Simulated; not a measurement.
# SrTe: one candidate structure, part 2 of 2

Aim: relax SrTe from this start, LiPd type (P-6m2, No. 187), and see where it ends.

DFT PBE, scalar-relativistic, plane waves, PAW. The steps go on from the part before.

## (4) Second relaxation, mesh chosen anew (candidate A)

input.yaml

```yaml
crystal:
  lattice:
    - [4.5908224875, 0.0, 0.0]
    - [-2.2954112438, 3.9757688984, 0.0]
    - [0.0, 0.0, 4.2187918783]
  atoms:
    - { symbol: Sr, position: [0.6666666667, 0.3333333333, 0.0] }
    - { symbol: Te, position: [0.0, 0.0, 0.5] }
basis:
  ecutwfc: 420
kpoints:
  mp_grid: { grid: [6, 6, 6] }
hamiltonian:
  xc: pbe
scf:
  occupations: { method: gaussian, width: 0.02 }
output:
  forces: true
  stress: true
  eigenvalues: true
relax:
  adjacent_minimum: "off"
  f_tol: 0.01
  max_steps: 80
  cell: { stress_tol: 0.05 }
```

On the command line:

```console
dft run input.yaml --threads 1 --pin off --max-ram 2560MiB --backend cpu --events-out ev --progress --plain --runs-dir out
```

What it wrote, shortened:

```text
Warning: RAYON_NUM_THREADS=1 ignored (pool sized by the plan → 1); use --threads N
[...]
Pseudopotentials: kind: paw
Pseudopotential: Sr, paw, valence charge 10, recommended cutoff 420 eV (normal), Sr.paw
Pseudopotential: Te, paw, valence charge 16, recommended cutoff 420 eV (normal), Te.paw
Functional definition: PBE
[...]
Crystal: 2 atoms, lattice volume = 77.002 Å³
[...]
--- Relaxed structure (1 steps of the walk, 1 accepted, 1 SCFs on fresh bases) ---
  F+E_penalty+E_count = -10527.39571454 eV   max|allowed force component| = 5.782e-18 eV/Å   (the final SCF, on the basis selected at the relaxed cell)
  cell:  # Å, volume = 77.0016 Å³
    - [4.590822487476982, 2.886747653735288e-11, 0.0]
    - [-2.295411243763491, 3.9757688984055006, 0.0]
    - [0.0, 0.0, 4.2187918783]
  atoms:
    - { symbol: Sr, position: [0.6666666666666667, 0.33333333333333337, 0.0] }
    - { symbol: Te, position: [-3.700743415524895e-17, 4.484155085839415e-44, 0.5000000000000001] }
```

Wall time 8.4 s (1 thread of Arm Neoverse V2, shared host); peak memory 0.34 GiB.

The steps of the relaxation:

| step | energy from step 1 (eV/cell) | largest force component (eV/Å) | pressure (GPa) | volume (Å³) |
| --- | --- | --- | --- | --- |
| 1 | 0.0000 | 0.0000 | 0.01 | 77.00 |
| 2 | 0.0000 | 0.0000 | 0.01 | 77.00 |

Step 1 is the start. Step 2 repeats the geometry before it on a plane-wave basis chosen anew for that cell, so its energy need not be comparable with the rows above.

|  | before | after | change |
| --- | --- | --- | --- |
| a (Å) | 4.591 | 4.591 | 0.0 % |
| b (Å) | 4.591 | 4.591 | 0.0 % |
| c (Å) | 4.219 | 4.219 | 0.0 % |
| volume (Å³/atom) | 38.50 | 38.50 | 0.0 % |
| shortest distance (Å) | 3.387 | 3.387 | 0.0 % |
| space group (0.01 Å) | P-6m2 | P-6m2 | same |

The run keeps the 12 symmetry operations of the start, so it could not have lowered the symmetry.

## (5) Results

What follows sums up all 2 parts.

Formation energies count from the elements, computed with the same settings in runs not shown here.

Rows marked E are candidates relaxed earlier by the same steps.

| candidate | start | space group at the end | atoms | volume (Å³/atom) | energy above the lowest (meV/atom) | gap on the mesh (eV) | formation energy (eV/atom) |
| --- | --- | --- | --- | --- | --- | --- | --- |
| A | LiPd type (P-6m2, No. 187) | P-6m2 | 2 | 38.50 | 0.0 | 1.86 | -1.608 |
| E2 | FeS type (P4/nmm, No. 129) | P4/nmm | 4 | 35.18 | 86.4 | 1.35 | -1.522 |
| E1 | structure listed in a database for this formula (Pm-3m, No. 221) | Pm-3m | 2 | 34.09 | 98.6 | 0.49 | -1.509 |

What this shows: A (P-6m2) is lowest, 86 meV/atom under E2. The ranking holds among these candidates alone. With -1.61 eV/atom the lowest lies under the elements, which doesn't yet make it stable against other compounds of them. Spin-orbit coupling is left out, which matters for the bands of Te.

These are semilocal Kohn-Sham gaps, which aren't the measured quantity. Such gaps usually fall short of the measured ones; spin-orbit coupling, left out here, narrows gaps with Te, so the two errors partly cancel.
